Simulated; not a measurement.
**MoH+ (septet): the correlation ladder, def2-TZVP**

How much of the correlation energy of MoH+ (septet) does each wave-function method recover here?

The runs use an electronic-structure code, Gaussian basis; def2-TZVP, core rule «outside noble gas», up to 4 orbitals frozen.

Plan: UHF; CCSD(T) on ROHF; CCSD(T) on UHF; CISD; CCSDT(Q) on ROHF; CCSDT(Q) on UHF; CASSCF and MRCISD+Q, 6 electrons in 7 orbitals; CASSCF and NEVPT4(SD), 6 electrons in 7 orbitals; CASSCF and NEVPT2, 6 electrons in 7 orbitals; Full CI; Full CI in the symmetry of the determinant.

7 further runs of the same task are left out: 2 for a known fault of the program, 2 that didn't finish, 3 set aside as unsound or not needed.

### Step 1. The geometry

The geometry is a PBE0/def2-TZVP stationary point (not a proven minimum) of the parent state, kept for this charge and spin. No spin-orbit coupling is included. Elements past krypton take def2 core potentials.

2 atoms, charge 1, spin multiplicity 7.

Atoms are counted from 1 here; the program's logs count them from 0.

Bond lengths: Mo1–H2 1.666 Å.

In the tables R marks a restricted open-shell determinant and U an unrestricted one; 'valence' is the active space of 6 electrons in 7 orbitals; energies count from the table's Hartree-Fock row.

### Step 2. UHF

Input file in.yaml:

```yaml
crystal:
  periodic: [false, false, false]
  atoms:
    - {symbol: Mo, position_ang: [0.000000, 0.000000, 0.000000]}
    - {symbol: H, position_ang: [0.000000, 0.000000, 1.666200]}
basis:
  gaussian: {orbitals: def2-TZVP}
total_charge: 1
magnetization: {spin_polarized: true, initial_magnetization: 6}
hamiltonian: {xc: hf}
output: {orbitals: {seedname: orbitals}}
```

The run is started by

```console
> dft run in.yaml --threads 1 --pin off --events-out ev --progress --plain --max-ram 2393MiB
```

Standard output:

```text
Functional definition: HF
  name "HF"
  cite "Fock, Z. Phys. 61, 126 (1930) doi:10.1007/BF01340294"
  parent pbe
  exchange = exact_x
  correlation = 0
504 factors; their error is unknown
mean field evaluation 1: about -1842.4526 eV, gradient 2.1e1 eV
mean field evaluation 2: about -1844.2835 eV, gradient 7.5e0 eV
mean field evaluation 4: about -1844.6215 eV, gradient 5.9e-1 eV
mean field evaluation 8: about -1844.6409 eV, gradient 6.0e-2 eV
mean field evaluation 16: about -1844.9672 eV, gradient 2.1e-5 eV
mean field -1844.96721251 eV, -67.8012944962 hartree, gradient 2.1e-5 eV, S^2 12.002285; 0 other end points of the search recorded, 0 dependent functions left out
reference -1844.96721251 eV, -67.8012944962 hartree; 10, 4 occupied and 36, 42 virtual orbitals, 504 factors
Total energy: -1844.96721251 eV, -67.8012944962 hartree
```

Wall time 0.15 s (1 thread of Arm Neoverse V2, shared host).

From the report: ⟨S²⟩ of the determinant 12.002 (pure septet: 12.00).

### Step 3. CCSD(T) on ROHF

Input file in.yaml:

```yaml
crystal:
  periodic: [false, false, false]
  atoms:
    - {symbol: Mo, position_ang: [0.000000, 0.000000, 0.000000]}
    - {symbol: H, position_ang: [0.000000, 0.000000, 1.666200]}
basis:
  gaussian: {orbitals: def2-TZVP}
total_charge: 1
magnetization: {spin_polarized: false, initial_magnetization: 6}
correlation: {method: ccsd_t, electrons: outside_noble_gas}
output: {forces: true}
```

Same command.

Standard output:

```text
Functional definition: HF
  name "HF"
  cite "Fock, Z. Phys. 61, 126 (1930) doi:10.1007/BF01340294"
  parent pbe
  exchange = exact_x
  correlation = 0
407 factors; integrals over basis functions are off by at most 1.1e-3 eV
mean field evaluation 1: about -1843.0134 eV, gradient 2.3e1 eV
mean field evaluation 2: about -1843.0198 eV, gradient 2.3e1 eV
mean field evaluation 4: about -1844.8496 eV, gradient 3.3e0 eV
mean field evaluation 8: about -1844.9020 eV, gradient 3.1e-1 eV
mean field evaluation 16: about -1843.0134 eV, gradient 2.3e1 eV
mean field evaluation 32: about -1841.7589 eV, gradient 1.3e0 eV
mean field evaluation 64: about -1841.7871 eV, gradient 9.3e-3 eV
mean field -1844.90329662 eV, -67.7989456306 hartree, gradient 2.0e-6 eV, S^2 12.000000; 2 other end points of the search recorded, 0 dependent functions left out
mean field evaluation 96: about -1844.6065 eV, gradient 7.6e0 eV
determinant -1844.90329662 eV, -67.7989456306 hartree, with singles and doubles -1846.54720366 eV, -67.8593581000 hartree
determinant -1841.78711471 eV, -67.6844280574 hartree, with singles and doubles -1843.15630367 eV, -67.7347448238 hartree
determinant -1841.48519633 eV, -67.6733327617 hartree, with singles and doubles -1842.82912365 eV, -67.7227211795 hartree
4 core orbitals not correlated: weight in the atoms' cores, before any rotation towards them, 0.999 or more for the frozen orbitals, at most 0.001 for the correlated occupied ones
reference -1844.90329662 eV, -67.7989456306 hartree; 6, 0 occupied and 36, 42 virtual orbitals, 407 factors
second order -1.43676855 eV of doubles, -0.00000345 eV of singles
cycle   1  -1.64665686 eV  change   -5.0e-2 eV  update   7.7e-3
cycle   2  -1.64958439 eV  change   -2.9e-3 eV  update   2.5e-3
cycle   3  -1.65035842 eV  change   -7.7e-4 eV  update   7.3e-4
cycle   4  -1.65048089 eV  change   -1.2e-4 eV  update   2.7e-4
cycle   5  -1.65048102 eV  change   -1.3e-7 eV  update   8.8e-5
cycle   6  -1.65047479 eV  change    6.2e-6 eV  update   3.8e-5
cycle   7  -1.65047843 eV  change   -3.6e-6 eV  update   1.6e-5
cycle   8  -1.65048021 eV  change   -1.8e-6 eV  update   4.5e-6
cycle   9  -1.65048057 eV  change   -3.6e-7 eV  update   9.6e-7
perturbative correction -0.01272619 eV, -0.0004676788 hartree
the calculation of the forces begins
Total energy: -1846.56650338 eV, -67.8600673515 hartree
Atom 0 at     0.000000     0.000000     0.000000 Å, force    -0.000000    -0.000000    -3.841951 eV/Å
Atom 1 at     0.000000     0.000000     1.666200 Å, force     0.000000    -0.000000     3.841951 eV/Å
Dipole moment:     0.000000     0.000000    -0.008526 e Å
```

Run time: 1.7 s. Hardware: 1 thread of Arm Neoverse V2, shared host.

From the report: correlation -1.6632 eV; T1 0.008; largest double amplitude 0.04.

### Step 4. CCSD(T) on UHF

Edit in.yaml of step 3 so:

```diff
@@ -8,3 +8,3 @@
 total_charge: 1
-magnetization: {spin_polarized: false, initial_magnetization: 6}
+magnetization: {spin_polarized: true, initial_magnetization: 6}
 correlation: {method: ccsd_t, electrons: outside_noble_gas}
```

The command is unchanged.

Standard output:

```text
Functional definition: HF
  name "HF"
  cite "Fock, Z. Phys. 61, 126 (1930) doi:10.1007/BF01340294"
  parent pbe
  exchange = exact_x
  correlation = 0
407 factors; integrals over basis functions are off by at most 1.1e-3 eV
mean field evaluation 1: about -1842.7579 eV, gradient 2.1e1 eV
mean field evaluation 2: about -1842.7670 eV, gradient 2.1e1 eV
mean field evaluation 4: about -1844.8849 eV, gradient 1.7e0 eV
mean field evaluation 8: about -1844.9655 eV, gradient 1.9e-1 eV
mean field evaluation 16: about -1844.6042 eV, gradient 7.6e0 eV
mean field evaluation 32: about -1842.4369 eV, gradient 2.8e-3 eV
mean field evaluation 64: about -1842.4375 eV, gradient 4.0e-1 eV
mean field -1844.96739984 eV, -67.8013013803 hartree, gradient 2.1e-6 eV, S^2 12.002285; 3 other end points of the search recorded, 0 dependent functions left out
determinant -1844.96739984 eV, -67.8013013803 hartree, with singles and doubles -1846.60616938 eV, -67.8615250500 hartree
determinant -1842.43686648 eV, -67.7083059946 hartree, with singles and doubles -1843.87365988 eV, -67.7611071780 hartree
determinant -1841.87750480 eV, -67.6877498319 hartree, with singles and doubles -1843.24090219 eV, -67.7378537620 hartree
determinant -1841.57326439 eV, -67.6765692031 hartree, with singles and doubles -1842.91162977 eV, -67.7257532235 hartree
4 core orbitals not correlated: weight in the atoms' cores, before any rotation towards them, 0.999 or more for the frozen orbitals, at most 0.001 for the correlated occupied ones
reference -1844.96739984 eV, -67.8013013803 hartree; 6, 0 occupied and 36, 42 virtual orbitals, 407 factors
second order -1.43216848 eV of doubles, -0.00000000 eV of singles
cycle   1  -1.64151774 eV  change   -5.0e-2 eV  update   7.7e-3
cycle   2  -1.64444987 eV  change   -2.9e-3 eV  update   2.5e-3
cycle   3  -1.64522871 eV  change   -7.8e-4 eV  update   7.4e-4
cycle   4  -1.64535246 eV  change   -1.2e-4 eV  update   2.7e-4
cycle   5  -1.64535247 eV  change   -1.5e-8 eV  update   8.8e-5
cycle   6  -1.64534617 eV  change    6.3e-6 eV  update   3.8e-5
cycle   7  -1.64534983 eV  change   -3.7e-6 eV  update   1.6e-5
cycle   8  -1.64535169 eV  change   -1.9e-6 eV  update   4.4e-6
cycle   9  -1.64535200 eV  change   -3.1e-7 eV  update   9.6e-7
perturbative correction -0.01257583 eV, -0.0004621532 hartree
the calculation of the forces begins
Total energy: -1846.62532767 eV, -67.8622291041 hartree
Atom 0 at     0.000000     0.000000     0.000000 Å, force    -0.000000    -0.000000    -3.840904 eV/Å
Atom 1 at     0.000000     0.000000     1.666200 Å, force     0.000000     0.000000     3.840904 eV/Å
Dipole moment:    -0.000000    -0.000000    -0.006742 e Å
```

Run time: 1.6 s. Hardware: 1 thread of Arm Neoverse V2, shared host.

From the report: ⟨S²⟩ of the determinant 12.002 (pure septet: 12.00); correlation -1.6579 eV; T1 0.008; largest double amplitude 0.04.

### Step 5. CISD

Input file in.yaml:

```yaml
crystal:
  periodic: [false, false, false]
  atoms:
    - {symbol: Mo, position_ang: [0.000000, 0.000000, 0.000000]}
    - {symbol: H, position_ang: [0.000000, 0.000000, 1.666200]}
basis:
  gaussian: {orbitals: def2-TZVP}
total_charge: 1
magnetization: {spin_polarized: false, initial_magnetization: 6}
correlation: {active_space: {ras: {orbitals: [0, 6, 36], electrons: 6, max_holes: 2, max_particles: 2}, fixed_orbitals: true}}
```

Launched as before.

Standard output:

```text
Functional definition: HF
  name "HF"
  cite "Fock, Z. Phys. 61, 126 (1930) doi:10.1007/BF01340294"
  parent pbe
  exchange = exact_x
  correlation = 0
407 factors; integrals over basis functions are off by at most 1.1e-3 eV
mean field evaluation 1: about -1843.0134 eV, gradient 2.3e1 eV
mean field evaluation 2: about -1843.0198 eV, gradient 2.3e1 eV
mean field evaluation 4: about -1844.8496 eV, gradient 3.3e0 eV
mean field evaluation 8: about -1844.9020 eV, gradient 3.1e-1 eV
mean field evaluation 16: about -1844.9033 eV, gradient 2.0e-6 eV
mean field -1844.90329662 eV, -67.7989456306 hartree, gradient 2.0e-6 eV, S^2 12.000000; 0 other end points of the search recorded, 0 dependent functions left out
reference -1844.90329662 eV, -67.7989456306 hartree; 10, 4 occupied and 36, 42 virtual orbitals, 407 factors
state -1846.52652470 eV, -67.8585981622 hartree
Total energy: -1846.52652470 eV, -67.8585981622 hartree
```

Wall time 0.72 s (1 thread of Arm Neoverse V2, shared host).

From the report: 2,396 determinants.

### Step 6. CCSDT(Q) on ROHF

Edit in.yaml of step 5 so:

```diff
@@ -9,2 +9,2 @@
 magnetization: {spin_polarized: false, initial_magnetization: 6}
-correlation: {active_space: {ras: {orbitals: [0, 6, 36], electrons: 6, max_holes: 2, max_particles: 2}, fixed_orbitals: true}}
+correlation: {method: ccsdt_q, electrons: outside_noble_gas}
```

The command is unchanged.

Standard output:

```text
Functional definition: HF
  name "HF"
  cite "Fock, Z. Phys. 61, 126 (1930) doi:10.1007/BF01340294"
  parent pbe
  exchange = exact_x
  correlation = 0
680 factors; integrals over basis functions are off by at most 2.1e-7 eV
mean field evaluation 1: about -1843.0134 eV, gradient 2.3e1 eV
mean field evaluation 2: about -1843.0198 eV, gradient 2.3e1 eV
mean field evaluation 4: about -1844.8496 eV, gradient 3.3e0 eV
mean field evaluation 8: about -1844.9020 eV, gradient 3.1e-1 eV
mean field evaluation 16: about -1843.0134 eV, gradient 2.3e1 eV
mean field evaluation 32: about -1841.7589 eV, gradient 1.3e0 eV
mean field evaluation 64: about -1841.7871 eV, gradient 9.3e-3 eV
mean field evaluation 96: about -1841.7771 eV, gradient 1.3e-1 eV
mean field -1844.90331310 eV, -67.7989462361 hartree, gradient 2.0e-6 eV, S^2 12.000000; 2 other end points of the search recorded, 0 dependent functions left out
determinant -1844.90331310 eV, -67.7989462361 hartree, with singles and doubles -1846.54720503 eV, -67.8593581502 hartree
determinant -1841.78713216 eV, -67.6844286986 hartree, with singles and doubles -1843.15630721 eV, -67.7347449539 hartree
determinant -1841.48521365 eV, -67.6733333983 hartree, with singles and doubles -1842.82912771 eV, -67.7227213288 hartree
4 core orbitals not correlated: weight in the atoms' cores, before any rotation towards them, 0.999 or more for the frozen orbitals, at most 0.001 for the correlated occupied ones
reference -1844.90331310 eV, -67.7989462361 hartree; 6, 0 occupied and 36, 42 virtual orbitals, 680 factors
second order -1.43675513 eV of doubles, -0.00000345 eV of singles
cycle   1  -1.61398758 eV  change   -1.8e-1 eV  update   2.5e-2
cycle   2  -1.66425800 eV  change   -5.0e-2 eV  update   9.7e-3
cycle   3  -1.66629874 eV  change   -2.0e-3 eV  update   3.4e-3
cycle   4  -1.66601289 eV  change    2.9e-4 eV  update   1.3e-3
cycle   5  -1.66569742 eV  change    3.2e-4 eV  update   7.2e-4
cycle   6  -1.66601478 eV  change   -3.2e-4 eV  update   2.5e-4
cycle   7  -1.66596895 eV  change    4.6e-5 eV  update   9.0e-5
cycle   8  -1.66592094 eV  change    4.8e-5 eV  update   3.1e-5
cycle   9  -1.66593010 eV  change   -9.2e-6 eV  update   7.9e-6
cycle  10  -1.66593270 eV  change   -2.6e-6 eV  update   2.2e-6
cycle  11  -1.66593240 eV  change    3.0e-7 eV  update   6.7e-7
perturbative correction -0.00064074 eV, -0.0000235467 hartree
Total energy: -1846.56988624 eV, -67.8601916694 hartree
```

Run time: 4.6 s. Hardware: 1 thread of Arm Neoverse V2, shared host.

From the report: correlation -1.6666 eV; T1 0.007; largest double amplitude 0.04.

### Step 7. CCSDT(Q) on UHF

Edit in.yaml of step 6 so:

```diff
@@ -8,3 +8,3 @@
 total_charge: 1
-magnetization: {spin_polarized: false, initial_magnetization: 6}
+magnetization: {spin_polarized: true, initial_magnetization: 6}
 correlation: {method: ccsdt_q, electrons: outside_noble_gas}
```

The command is unchanged.

Standard output:

```text
Functional definition: HF
  name "HF"
  cite "Fock, Z. Phys. 61, 126 (1930) doi:10.1007/BF01340294"
  parent pbe
  exchange = exact_x
  correlation = 0
680 factors; integrals over basis functions are off by at most 2.1e-7 eV
mean field evaluation 1: about -1842.7579 eV, gradient 2.1e1 eV
mean field evaluation 2: about -1842.7670 eV, gradient 2.1e1 eV
mean field evaluation 4: about -1844.8849 eV, gradient 1.7e0 eV
mean field evaluation 8: about -1844.9655 eV, gradient 1.9e-1 eV
mean field evaluation 16: about -1844.6042 eV, gradient 7.6e0 eV
mean field evaluation 32: about -1842.4369 eV, gradient 2.8e-3 eV
mean field evaluation 64: about -1842.4375 eV, gradient 4.0e-1 eV
mean field -1844.96741661 eV, -67.8013019965 hartree, gradient 2.1e-6 eV, S^2 12.002285; 3 other end points of the search recorded, 0 dependent functions left out
determinant -1844.96741661 eV, -67.8013019965 hartree, with singles and doubles -1846.60617103 eV, -67.8615251107 hartree
determinant -1842.43688579 eV, -67.7083067042 hartree, with singles and doubles -1843.87366595 eV, -67.7611074013 hartree
determinant -1841.87752243 eV, -67.6877504799 hartree, with singles and doubles -1843.24090591 eV, -67.7378538988 hartree
determinant -1841.57328177 eV, -67.6765698419 hartree, with singles and doubles -1842.91163399 eV, -67.7257533787 hartree
4 core orbitals not correlated: weight in the atoms' cores, before any rotation towards them, 0.999 or more for the frozen orbitals, at most 0.001 for the correlated occupied ones
reference -1844.96741661 eV, -67.8013019965 hartree; 6, 0 occupied and 36, 42 virtual orbitals, 680 factors
second order -1.43215507 eV of doubles, -0.00000000 eV of singles
cycle   1  -1.60887568 eV  change   -1.8e-1 eV  update   2.5e-2
cycle   2  -1.65894501 eV  change   -5.0e-2 eV  update   9.7e-3
cycle   3  -1.66097834 eV  change   -2.0e-3 eV  update   3.4e-3
cycle   4  -1.66068488 eV  change    2.9e-4 eV  update   1.3e-3
cycle   5  -1.66037867 eV  change    3.1e-4 eV  update   7.1e-4
cycle   6  -1.66069321 eV  change   -3.1e-4 eV  update   2.5e-4
cycle   7  -1.66064433 eV  change    4.9e-5 eV  update   8.9e-5
cycle   8  -1.66059823 eV  change    4.6e-5 eV  update   3.0e-5
cycle   9  -1.66060738 eV  change   -9.2e-6 eV  update   7.7e-6
cycle  10  -1.66060981 eV  change   -2.4e-6 eV  update   2.1e-6
cycle  11  -1.66060950 eV  change    3.1e-7 eV  update   6.6e-7
perturbative correction -0.00064688 eV, -0.0000237725 hartree
Total energy: -1846.62867299 eV, -67.8623520426 hartree
```

Run time: 4.5 s. Hardware: 1 thread of Arm Neoverse V2, shared host.

From the report: ⟨S²⟩ of the determinant 12.002 (pure septet: 12.00); correlation -1.6613 eV; T1 0.007; largest double amplitude 0.04.

### Step 8. CASSCF and MRCISD+Q, 6 electrons in 7 orbitals

Input file in.yaml:

```yaml
crystal:
  periodic: [false, false, false]
  atoms:
    - {symbol: Mo, position_ang: [0.000000, 0.000000, 0.000000]}
    - {symbol: H, position_ang: [0.000000, 0.000000, 1.666200]}
basis:
  gaussian: {orbitals: def2-TZVP}
total_charge: 1
magnetization: {spin_polarized: false, initial_magnetization: 6}
correlation: {method: fic_mrcisd_q, electrons: outside_noble_gas, active_space: {window: {electrons: 6, orbitals: 7}, shells: [{species: H, l: s, shell: 1}, {species: Mo, l: s, shell: 5}, {species: Mo, l: d, shell: 4}]}}
```

Launched as before.

Standard output:

```text
Functional definition: HF
  name "HF"
  cite "Fock, Z. Phys. 61, 126 (1930) doi:10.1007/BF01340294"
  parent pbe
  exchange = exact_x
  correlation = 0
680 factors; integrals over basis functions are off by at most 2.1e-7 eV
mean field evaluation 1: about -1843.0134 eV, gradient 2.3e1 eV
mean field evaluation 2: about -1843.0198 eV, gradient 2.3e1 eV
mean field evaluation 4: about -1844.8496 eV, gradient 3.3e0 eV
mean field evaluation 8: about -1844.9020 eV, gradient 3.1e-1 eV
mean field evaluation 16: about -1844.9033 eV, gradient 2.0e-6 eV
mean field -1844.90331310 eV, -67.7989462361 hartree, gradient 2.0e-6 eV, S^2 12.000000; 0 other end points of the search recorded, 0 dependent functions left out
reference -1844.90331310 eV, -67.7989462361 hartree; 10, 4 occupied and 36, 42 virtual orbitals, 680 factors
state -1844.90331310 eV, -67.7989462361 hartree
contracted CI cycle   1: correlation 0.00000000 eV, 0.0000000000 hartree, residual 1.14e1 eV
contracted CI cycle   2: correlation -1.60329444 eV, -0.0589199840 hartree, residual 8.69e-1 eV
contracted CI cycle   3: correlation -1.61998461 eV, -0.0595333364 hartree, residual 2.41e-1 eV
contracted CI cycle   4: correlation -1.62134464 eV, -0.0595833166 hartree, residual 5.88e-2 eV
contracted CI cycle   5: correlation -1.62143064 eV, -0.0595864771 hartree, residual 1.98e-2 eV
contracted CI cycle   6: correlation -1.62143704 eV, -0.0595867123 hartree, residual 5.42e-3 eV
contracted CI cycle   7: correlation -1.62143749 eV, -0.0595867287 hartree, residual 1.57e-3 eV
contracted CI cycle   8: correlation -1.62143752 eV, -0.0595867299 hartree, residual 4.60e-4 eV
state -1844.90331310 eV, -67.7989462361 hartree; corrected -1846.56394723 eV, -67.8599734147 hartree
WARN: 1 active orbitals are nearly empty or full. The corrections depend on them more than the energy does, and are more stable in an active space without them
Total energy: -1846.56394723 eV, -67.8599734147 hartree
Checks for a lower state left out: starts, orbital_swaps
```

Wall time 1.2 s (1 thread of Arm Neoverse V2, shared host).

From the report: 4 determinants; active occupations 1.00, 1.00, 1.00, 1.00, 1.00, 1.00, 0.00. The report marks this result as in doubt.

### Step 9. CASSCF and NEVPT4(SD), 6 electrons in 7 orbitals

Input file in.yaml:

```yaml
crystal:
  periodic: [false, false, false]
  atoms:
    - {symbol: Mo, position_ang: [0.000000, 0.000000, 0.000000]}
    - {symbol: H, position_ang: [0.000000, 0.000000, 1.666200]}
basis:
  gaussian: {orbitals: def2-TZVP}
total_charge: 1
magnetization: {spin_polarized: false, initial_magnetization: 6}
correlation: {method: fic_nevpt4_sd, electrons: outside_noble_gas, active_space: {window: {electrons: 6, orbitals: 7}, shells: [{species: H, l: s, shell: 1}, {species: Mo, l: s, shell: 5}, {species: Mo, l: d, shell: 4}]}}
```

Launched as before.

Standard output:

```text
Functional definition: HF
  name "HF"
  cite "Fock, Z. Phys. 61, 126 (1930) doi:10.1007/BF01340294"
  parent pbe
  exchange = exact_x
  correlation = 0
680 factors; integrals over basis functions are off by at most 2.1e-7 eV
mean field evaluation 1: about -1843.0134 eV, gradient 2.3e1 eV
mean field evaluation 2: about -1843.0198 eV, gradient 2.3e1 eV
mean field evaluation 4: about -1844.8496 eV, gradient 3.3e0 eV
mean field evaluation 8: about -1844.9020 eV, gradient 3.1e-1 eV
mean field evaluation 16: about -1844.9033 eV, gradient 2.0e-6 eV
mean field -1844.90331310 eV, -67.7989462361 hartree, gradient 2.0e-6 eV, S^2 12.000000; 0 other end points of the search recorded, 0 dependent functions left out
reference -1844.90331310 eV, -67.7989462361 hartree; 10, 4 occupied and 36, 42 virtual orbitals, 680 factors
state -1844.90331310 eV, -67.7989462361 hartree
state -1844.90331310 eV, -67.7989462361 hartree; corrected -1846.51635042 eV, -67.8582242643 hartree
WARN: 1 active orbitals are nearly empty or full. The corrections depend on them more than the energy does, and are more stable in an active space without them
Total energy: -1846.51635042 eV, -67.8582242643 hartree
Checks for a lower state left out: starts, orbital_swaps
```

Wall time 1.1 s (1 thread of Arm Neoverse V2, shared host).

From the report: 4 determinants; active occupations 1.00, 1.00, 1.00, 1.00, 1.00, 1.00, 0.00. The report marks this result as in doubt.

[end of part 1 of 2]
